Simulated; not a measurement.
**InAs: B on a As site**

What does B on a As site do to the electrons of InAs? The defect is relaxed in a supercell and its densities are compared with the perfect crystal's.

The COD entry's cell or inner coordinates are ideal or old and differ from later refinements, so a difference from it is no clean test against experiment.

Program: an electronic-structure code. Level of theory: DFT PBE, scalar-relativistic, plane waves, PAW. These are calculated values, not measurements.

## 1. The system as given

The structure is cubic, space group F-43m (No. 216). Conventional cell: a = 6.036 Å, b = 6.036 Å, c = 6.036 Å, α = 90.00°, β = 90.00°, γ = 90.00°. In (site symmetry -43m) is surrounded by 4 As at 2.61 Å. As (site symmetry -43m) has 4 In at 2.61 Å as nearest neighbours.

Structure file:

```
CELL_PARAMETERS angstrom
0.00000 9.05400 9.05400
9.05400 0.00000 9.05400
9.05400 9.05400 0.00000
ATOMIC_POSITIONS crystal
In 0.00000 0.00000 0.00000
In 0.00000 0.00000 0.33333
In 0.00000 0.00000 0.66667
In 0.00000 0.33333 0.00000
In 0.00000 0.33333 0.33333
In 0.00000 0.33333 0.66667
In 0.00000 0.66667 0.00000
In 0.00000 0.66667 0.33333
In 0.00000 0.66667 0.66667
In 0.33333 0.00000 0.00000
In 0.33333 0.00000 0.33333
In 0.33333 0.00000 0.66667
In 0.33333 0.33333 0.00000
In 0.33333 0.33333 0.33333
In 0.33333 0.33333 0.66667
In 0.33333 0.66667 0.00000
In 0.33333 0.66667 0.33333
In 0.33333 0.66667 0.66667
In 0.66667 0.00000 0.00000
In 0.66667 0.00000 0.33333
In 0.66667 0.00000 0.66667
In 0.66667 0.33333 0.00000
In 0.66667 0.33333 0.33333
In 0.66667 0.33333 0.66667
In 0.66667 0.66667 0.00000
In 0.66667 0.66667 0.33333
In 0.66667 0.66667 0.66667
As 0.08333 0.08333 0.08333
As 0.08333 0.08333 0.41667
As 0.08333 0.08333 0.75000
As 0.08333 0.41667 0.08333
As 0.08333 0.41667 0.41667
As 0.08333 0.41667 0.75000
As 0.08333 0.75000 0.08333
As 0.08333 0.75000 0.41667
As 0.08333 0.75000 0.75000
As 0.41667 0.08333 0.08333
As 0.41667 0.08333 0.41667
As 0.41667 0.08333 0.75000
As 0.41667 0.41667 0.08333
As 0.41667 0.41667 0.41667
As 0.41667 0.41667 0.75000
As 0.41667 0.75000 0.08333
As 0.41667 0.75000 0.41667
As 0.41667 0.75000 0.75000
As 0.75000 0.08333 0.08333
As 0.75000 0.08333 0.41667
As 0.75000 0.08333 0.75000
As 0.75000 0.41667 0.08333
As 0.75000 0.41667 0.41667
As 0.75000 0.41667 0.75000
As 0.75000 0.75000 0.08333
As 0.75000 0.75000 0.41667
As 0.75000 0.75000 0.75000
```

The runs take a perfect supercell of 54 atoms; the defect goes to fractional position (0.083, 0.083, 0.083).

## 2. The perfect supercell

input.yaml

```yaml
crystal:
  lattice:
    - [0.0, 9.054, 9.054]
    - [9.054, 0.0, 9.054]
    - [9.054, 9.054, 0.0]
  atoms:
    - { symbol: In, position: [0.0, 0.0, 0.0] }
    - { symbol: In, position: [0.0, 0.0, 0.333333] }
    - { symbol: In, position: [0.0, 0.0, 0.666667] }
    - { symbol: In, position: [0.0, 0.333333, 0.0] }
    - { symbol: In, position: [0.0, 0.333333, 0.333333] }
    - { symbol: In, position: [0.0, 0.333333, 0.666667] }
    - { symbol: In, position: [0.0, 0.666667, 0.0] }
    - { symbol: In, position: [0.0, 0.666667, 0.333333] }
    - { symbol: In, position: [0.0, 0.666667, 0.666667] }
    - { symbol: In, position: [0.333333, 0.0, 0.0] }
    - { symbol: In, position: [0.333333, 0.0, 0.333333] }
    - { symbol: In, position: [0.333333, 0.0, 0.666667] }
    - { symbol: In, position: [0.333333, 0.333333, 0.0] }
    - { symbol: In, position: [0.333333, 0.333333, 0.333333] }
    - { symbol: In, position: [0.333333, 0.333333, 0.666667] }
    - { symbol: In, position: [0.333333, 0.666667, 0.0] }
    - { symbol: In, position: [0.333333, 0.666667, 0.333333] }
    - { symbol: In, position: [0.333333, 0.666667, 0.666667] }
    - { symbol: In, position: [0.666667, 0.0, 0.0] }
    - { symbol: In, position: [0.666667, 0.0, 0.333333] }
    - { symbol: In, position: [0.666667, 0.0, 0.666667] }
    - { symbol: In, position: [0.666667, 0.333333, 0.0] }
    - { symbol: In, position: [0.666667, 0.333333, 0.333333] }
    - { symbol: In, position: [0.666667, 0.333333, 0.666667] }
    - { symbol: In, position: [0.666667, 0.666667, 0.0] }
    - { symbol: In, position: [0.666667, 0.666667, 0.333333] }
    - { symbol: In, position: [0.666667, 0.666667, 0.666667] }
    - { symbol: As, position: [0.083333, 0.083333, 0.083333] }
    - { symbol: As, position: [0.083333, 0.083333, 0.416667] }
    - { symbol: As, position: [0.083333, 0.083333, 0.75] }
    - { symbol: As, position: [0.083333, 0.416667, 0.083333] }
    - { symbol: As, position: [0.083333, 0.416667, 0.416667] }
    - { symbol: As, position: [0.083333, 0.416667, 0.75] }
    - { symbol: As, position: [0.083333, 0.75, 0.083333] }
    - { symbol: As, position: [0.083333, 0.75, 0.416667] }
    - { symbol: As, position: [0.083333, 0.75, 0.75] }
    - { symbol: As, position: [0.416667, 0.083333, 0.083333] }
    - { symbol: As, position: [0.416667, 0.083333, 0.416667] }
    - { symbol: As, position: [0.416667, 0.083333, 0.75] }
    - { symbol: As, position: [0.416667, 0.416667, 0.083333] }
    - { symbol: As, position: [0.416667, 0.416667, 0.416667] }
    - { symbol: As, position: [0.416667, 0.416667, 0.75] }
    - { symbol: As, position: [0.416667, 0.75, 0.083333] }
    - { symbol: As, position: [0.416667, 0.75, 0.416667] }
    - { symbol: As, position: [0.416667, 0.75, 0.75] }
    - { symbol: As, position: [0.75, 0.083333, 0.083333] }
    - { symbol: As, position: [0.75, 0.083333, 0.416667] }
    - { symbol: As, position: [0.75, 0.083333, 0.75] }
    - { symbol: As, position: [0.75, 0.416667, 0.083333] }
    - { symbol: As, position: [0.75, 0.416667, 0.416667] }
    - { symbol: As, position: [0.75, 0.416667, 0.75] }
    - { symbol: As, position: [0.75, 0.75, 0.083333] }
    - { symbol: As, position: [0.75, 0.75, 0.416667] }
    - { symbol: As, position: [0.75, 0.75, 0.75] }
basis:
  ecutwfc: 420
  fft_grid_basis: typed
kpoints:
  mp_grid: { grid: [1, 1, 1] }
hamiltonian:
  xc: pbe
  pseudopotentials: { kind: paw }
scf:
  occupations: { method: gaussian, width: 0.05 }
output:
  forces: true
  stress: false
  eigenvalues: true
  bader: false
  write_density: true
  volumetric_format: npy
```

The run is started by

```bash
> dft run input.yaml --threads 8 --pin off --max-ram 16384MiB --backend cpu --events-out ev --progress --plain --runs-dir out
```

Log (excerpt; [...] marks lines left out):

```text
Warning: the atoms were moved onto the symmetric positions of the space group found under crystal.symmetry.tolerance 1.0e-5 (fractional; no operation is sought that the atoms, as they stand in a round, miss by more than twice it, and no atom is moved by as much as it), and the run uses [...]
Warning: RAYON_NUM_THREADS=8 ignored (pool sized by the plan → 8); use --threads N
[...]
Pseudopotentials: kind: paw
Pseudopotential: In, paw, valence charge 13, recommended cutoff 420 eV (normal), In.paw
Pseudopotential: As, paw, valence charge 15, recommended cutoff 420 eV (normal), As.paw
Functional definition: PBE
[...]
Crystal: 54 atoms, lattice volume = 1484.402 Å³
Basis set: ecut = 420 eV, 29003 PW (Γ), exchange–correlation on 180×180×180 points (8 copies of the dense FFT grid, shifted against one another)
[...]
SCF iter   7: F=-282256.794206 eV  HF=-282256.794206 eV  |F-HF|=3.33e-8  |Δ(HF+E_count)|=   3.14e-7  Δρ=1.21e-6  dr2=2.08e-8  ethr=1.32e-11  ⟨swp⟩=15.0  Hψ=2706  notcnv=0
[...]
SCF converged after 7 iterations
Free energy (F): -282256.794206 eV
[...]
E sigma→0 (E₀):  -282256.755640 eV
Entropy (-TS):   -0.077131 eV (-1.428 meV/atom)
Fermi energy:    8.037832 eV
[...]
--- Forces (eV/Å), atoms counted from 1 ---
  atom   1  In     0.00000000    -0.00000000     0.00000000
  atom   2  In     0.00000000     0.00000000     0.00000000
  atom   3  In     0.00000000     0.00000000     0.00000000
  atom   4  In     0.00000000     0.00000000     0.00000000
  atom   5  In     0.00000000     0.00000000     0.00000000
  atom   6  In     0.00000000     0.00000000     0.00000000
  atom   7  In     0.00000000    -0.00000000     0.00000000
  atom   8  In     0.00000000     0.00000000     0.00000000
[...]
--- Band table (eV) ---
[...]
```

Run time: 8 s. Hardware: 8 threads of AMD EPYC 7R13 (Zen 3), shared host; peak memory 2.3 GiB.

## 3. Relaxing the defect cell

Atoms within 3.2 Å of the site are nudged at random by about 0.03 Å and given small starting moments, so that symmetry and spin can break.

input.yaml: that of step 2 with these lines changed.

```diff
@@ -6,6 +6,6 @@
   atoms:
-    - { symbol: In, position: [0.0, 0.0, 0.0] }
-    - { symbol: In, position: [0.0, 0.0, 0.333333] }
+    - { symbol: In, position: [-2.19473e-05, 0.0021661929, -0.0015621116], spin: 0.5 }
+    - { symbol: In, position: [-0.0019899798, 0.0002670337, 0.3325569159], spin: 0.5 }
     - { symbol: In, position: [0.0, 0.0, 0.666667] }
-    - { symbol: In, position: [0.0, 0.333333, 0.0] }
+    - { symbol: In, position: [-0.000431771, 0.3351821568, -0.0033288527], spin: 0.5 }
     - { symbol: In, position: [0.0, 0.333333, 0.333333] }
@@ -15,3 +15,3 @@
     - { symbol: In, position: [0.0, 0.666667, 0.666667] }
-    - { symbol: In, position: [0.333333, 0.0, 0.0] }
+    - { symbol: In, position: [0.3356714889, 0.003196653, 0.0018752513], spin: 0.5 }
     - { symbol: In, position: [0.333333, 0.0, 0.333333] }
@@ -33,3 +33,3 @@
     - { symbol: In, position: [0.666667, 0.666667, 0.666667] }
-    - { symbol: As, position: [0.083333, 0.083333, 0.083333] }
+    - { symbol: B, position: [0.0848439666, 0.0829499714, 0.0816653968], spin: 0.5 }
     - { symbol: As, position: [0.083333, 0.083333, 0.416667] }
@@ -60,2 +60,4 @@
     - { symbol: As, position: [0.75, 0.75, 0.75] }
+magnetization:
+  spin_polarized: true
 basis:
@@ -73,5 +75,10 @@
   stress: false
-  eigenvalues: true
+  eigenvalues: false
   bader: false
-  write_density: true
+  write_density: false
   volumetric_format: npy
+  populations: true
+relax:
+  adjacent_minimum: "off"
+  max_steps: 25
+  f_tol: 0.05
```

The run is started by

```bash
> dft run input.yaml --threads 8 --pin off --max-ram 16384MiB --backend cpu --events-out ev --progress --plain --runs-dir out
```

Log:

```text
settings of this run that can trade accuracy for cost: output.eigenvalues: false. Do not mix this run's numbers with those of runs without the same settings; the input reference describes each key
Warning: RAYON_NUM_THREADS=8 ignored (pool sized by the plan → 8); use --threads N
Engine: dft, x86_64-unknown-linux-gnu
[... 2 set-up lines as earlier in the session ...]
Pseudopotential: B, paw, valence charge 3, recommended cutoff 420 eV (normal), B.paw
[... 2 set-up lines as earlier in the session ...]
  parameter kappa = 0.804
  parameter beta = 0.06672455060314922
  exchange = pbe_x(kappa = kappa, mu = beta*pi^2/3)
  correlation = pbe_c(beta = beta)
Crystal: 54 atoms, lattice volume = 1484.402 Å³
Basis set: ecut = 420 eV, 29003 PW (Γ), exchange–correlation on 180×180×180 points (8 copies of the dense FFT grid, shifted against one another)
Bands: 448, of which v1, the nominal top of the filled ones, is band 372 counted from 1 (371 counted from 0)
Symmetry: 1 space group operations
Space group: P1 (ITA 1), of the structure as read, at distance tolerance 1.1e-4 Å
Magnetic group: BNS 1.1 (UNI 1), of the structure as read, at distance tolerance 1.1e-4 Å
k-points: 1
Non-local potential: In, projectors of the file, l = 0: 2, l = 1: 2, l = 2: 2, l = 3: 2
Non-local potential: B, projectors of the file, l = 0: 2, l = 1: 2, l = 2: 1
Non-local potential: As, projectors of the file, l = 0: 2, l = 1: 2, l = 2: 3, l = 3: 1
PAW form: soft (Blöchl's): semilocal exchange-correlation on the pseudo side does not see the compensation charge
PAW one-centre angular grid: In, 590 points (default); XC on 64 Gauss nodes
PAW one-centre angular grid: B, 110 points (default); XC on 64 Gauss nodes
PAW one-centre angular grid: As, 590 points (default); XC on 64 Gauss nodes
Initial density: superposition of atomic densities (chi_scale 0.1, normalization cell)
Starting moments: Σ|m| = 2.5 μB on 5 of 54 sites
Initial wavefunctions: pseudopotential atomic-orbital guess
Functional: x = pbe(κ = 0.804, μ = 0.2195149727645171), c = pbe(β = 0.06672455060314922)
SCF iter   1: F=—  HF=-277561.482036 eV  |F-HF|=—  |Δ(HF+E_count)|=         —  Δρ=2.03e-2 (↑2.03e-2 ↓1.77e-2)  dr2=3.26e1  dr2_m=5.97e-1  M=3.148 μB ∫|m|=3.168 μB  β_m=0.30  ethr=3.10e-3  ⟨swp⟩=7.0  Hψ=3693  notcnv=0
preconditioner: auto → Kerker (q_TF=auto, 2.432 Å⁻¹)  [metal: Δε(μ)=0.025 eV  Ē_g=13.426 eV  σ=0.050 eV  W_gap=0.27  n_scr=338 (ndim 8)  ℏωp=21.2 eV  f_vac=0.006  D(μ)=29.05/eV (n_scr^D=168)]
spin=Collinear: Kerker preconditioning applied to the charge; magnetization (m = ρ↑ − ρ↓) channel mixes plain (no charge-response kernel on spin).
SCF iter   2: F=—  HF=-277557.324542 eV  |F-HF|=—  |Δ(HF+E_count)|=    4.16e0  Δρ=1.47e-2 (↑1.47e-2 ↓1.38e-2)  dr2=1.77e1  dr2_m=2.91e-1  M=2.245 μB ∫|m|=2.285 μB  β_m=0.30  ethr=3.10e-3  ⟨swp⟩=2.0  Hψ=1047  notcnv=0  defer=112
preconditioner: auto → Resta (q_TF=auto, 2.432 Å⁻¹)  ε∞=3.4  [insulator: Δε(μ)=0.173 eV  Ē_g=13.588 eV  σ=0.050 eV  W_gap=0.54  n_scr=338 (ndim 8)  ℏωp=21.2 eV  f_vac=0.009  D(μ)=33.92/eV (n_scr^D=180)  ε∞_Penn≈3.4]
spin=Collinear: Resta preconditioning applied to the charge; magnetization (m = ρ↑ − ρ↓) channel mixes plain (no charge-response kernel on spin).
SCF iter   3: F=—  HF=-277553.536511 eV  |F-HF|=—  |Δ(HF+E_count)|=    3.79e0  Δρ=6.96e-3 (↑5.88e-3 ↓6.96e-3)  dr2=6.62e0  dr2_m=1.51e-1  M=1.955 μB ∫|m|=2.015 μB  β_m=0.30  ethr=2.38e-3  ⟨swp⟩=2.5  Hψ=999  notcnv=0  defer=132
SCF iter   4: F=—  HF=-277553.095378 eV  |F-HF|=—  |Δ(HF+E_count)|=   4.41e-1  Δρ=4.21e-3 (↑3.75e-3 ↓4.21e-3)  dr2=1.09e0  dr2_m=7.00e-2  M=2.000 μB ∫|m|=2.086 μB  β_m=0.30  ethr=8.90e-4  ⟨swp⟩=2.0  Hψ=1036  notcnv=0  defer=132
SCF iter   5: F=—  HF=-277553.156822 eV  |F-HF|=—  |Δ(HF+E_count)|=   6.14e-2  Δρ=2.80e-3 (↑2.77e-3 ↓2.80e-3)  dr2=8.50e-1  dr2_m=3.80e-2  M=2.000 μB ∫|m|=2.131 μB  β_m=0.30  ethr=1.47e-4  ⟨swp⟩=3.0  Hψ=1530  notcnv=0  defer=132
[... 133 lines left out ...]
    - { symbol: B, position: [0.08325860132403591, 0.08369103643394606, 0.08322315708326862] }
    - { symbol: As, position: [0.08129496294990489, 0.08142602856806251, 0.41424607177523004] }
    - { symbol: As, position: [0.0813709918002381, 0.08133362396151556, 0.7563580173300579] }
    - { symbol: As, position: [0.0813364646378654, 0.4145764176495328, 0.0811747280313527] }
    - { symbol: As, position: [0.08319702317871719, 0.4168075698136395, 0.41661102324716537] }
    - { symbol: As, position: [0.08130052018030126, 0.41457871452363676, 0.7561868490863193] }
    - { symbol: As, position: [0.08132052865730882, 0.7565491933825581, 0.0810296540215551] }
    - { symbol: As, position: [0.08120272994479394, 0.7565117170851452, 0.4144140468941675] }
    - { symbol: As, position: [0.08400688530777195, 0.7500774799642254, 0.7496223313795429] }
    - { symbol: As, position: [0.41453594741783795, 0.0813843101619093, 0.08116279838126952] }
    - { symbol: As, position: [0.41670873275350995, 0.08334031324698399, 0.41658418001317526] }
    - { symbol: As, position: [0.4145103115959605, 0.0813433442065615, 0.756345042039533] }
    - { symbol: As, position: [0.4167540312254829, 0.41673725979306236, 0.08317055335890794] }
    - { symbol: As, position: [0.41654062369554173, 0.4168559795573749, 0.4166741236540619] }
    - { symbol: As, position: [0.4161540287208298, 0.4162354015731459, 0.7504616678000025] }
    - { symbol: As, position: [0.41467975138512436, 0.7565363516916712, 0.08105724227543942] }
    - { symbol: As, position: [0.4161209727057028, 0.7506833927722721, 0.4159863531836089] }
    - { symbol: As, position: [0.41619124977626565, 0.7506808244486294, 0.750519742177553] }
    - { symbol: As, position: [0.7563609906494089, 0.08138116938640244, 0.08114453052685039] }
    - { symbol: As, position: [0.7562165064337727, 0.08144945686939747, 0.41445583640049055] }
    - { symbol: As, position: [0.7500069579936218, 0.0840563258269501, 0.7496345005906488] }
    - { symbol: As, position: [0.7561543410011331, 0.4147920612909955, 0.08119679902617938] }
    - { symbol: As, position: [0.7505056492792141, 0.41625161100472713, 0.4159803010706685] }
    - { symbol: As, position: [0.750612968423248, 0.4162296595283289, 0.7504459688530645] }
    - { symbol: As, position: [0.749945980704815, 0.7500451527188019, 0.08376661019522902] }
    - { symbol: As, position: [0.7506342610497869, 0.750703466233497, 0.41595143061316653] }
    - { symbol: As, position: [0.7499395704880558, 0.7500368683252221, 0.7495743320055308] }
--- Löwdin populations: 54 sites ---
  site symbol       q [e]    m [muB]
     0     In     12.5915     0.0050
     1     In     12.5916     0.0051
     2     In     12.6604     0.0029
     3     In     12.5917     0.0054
     4     In     12.6793    -0.0025
     5     In     12.6793    -0.0025
     6     In     12.6605     0.0030
     7     In     12.6795    -0.0025
     8     In     12.6605     0.0030
     9     In     12.5916     0.0053
    10     In     12.6793    -0.0025
    11     In     12.6794    -0.0025
    12     In     12.6793    -0.0025
    13     In     12.6747    -0.0034
    14     In     12.6793    -0.0025
    15     In     12.6795    -0.0025
    16     In     12.6794    -0.0025
    17     In     12.6727    -0.0006
    18     In     12.6604     0.0029
    19     In     12.6794    -0.0025
    20     In     12.6604     0.0030
    21     In     12.6793    -0.0025
    22     In     12.6793    -0.0025
    23     In     12.6726    -0.0006
    24     In     12.6605     0.0030
    25     In     12.6727    -0.0006
    26     In     12.6727    -0.0006
    27      B      3.8500     0.1504
    28     As     15.2782     0.0532
    29     As     15.2782     0.0533
    30     As     15.2783     0.0535
    31     As     15.2768     0.0449
    32     As     15.2783     0.0537
    33     As     15.2783     0.0538
    34     As     15.2784     0.0539
    35     As     15.2856     0.0300
    36     As     15.2783     0.0533
    37     As     15.2768     0.0448
    38     As     15.2783     0.0535
    39     As     15.2768     0.0450
    40     As     15.2768     0.0450
    41     As     15.2918     0.0259
    42     As     15.2784     0.0539
    43     As     15.2918     0.0259
    44     As     15.2917     0.0259
    45     As     15.2783     0.0535
    46     As     15.2783     0.0536
    47     As     15.2857     0.0300
    48     As     15.2785     0.0538
    49     As     15.2918     0.0259
    50     As     15.2918     0.0259
    51     As     15.2856     0.0301
    52     As     15.2917     0.0259
    53     As     15.2856     0.0301
  spilling = 0.001295 (of n_electrons = 744.000000)
settings of this run that can trade accuracy for cost: output.eigenvalues: false. Do not mix this run's numbers with those of runs without the same settings; the input reference describes each key
```

Wall time 91 s (8 threads of AMD EPYC 7R13 (Zen 3), shared host); peak memory 3.8 GiB.

```
step  energy from step 1 (eV)  largest force component (eV/Å)
   1                    0.000                           1.085
   2                   -0.840                           0.519
   3                   -1.074                           0.349
   4                   -1.151                           0.326
   5                   -1.190                           0.011
   6                   -1.190                           0.011
```

(Part 1 of 3 ends here.)
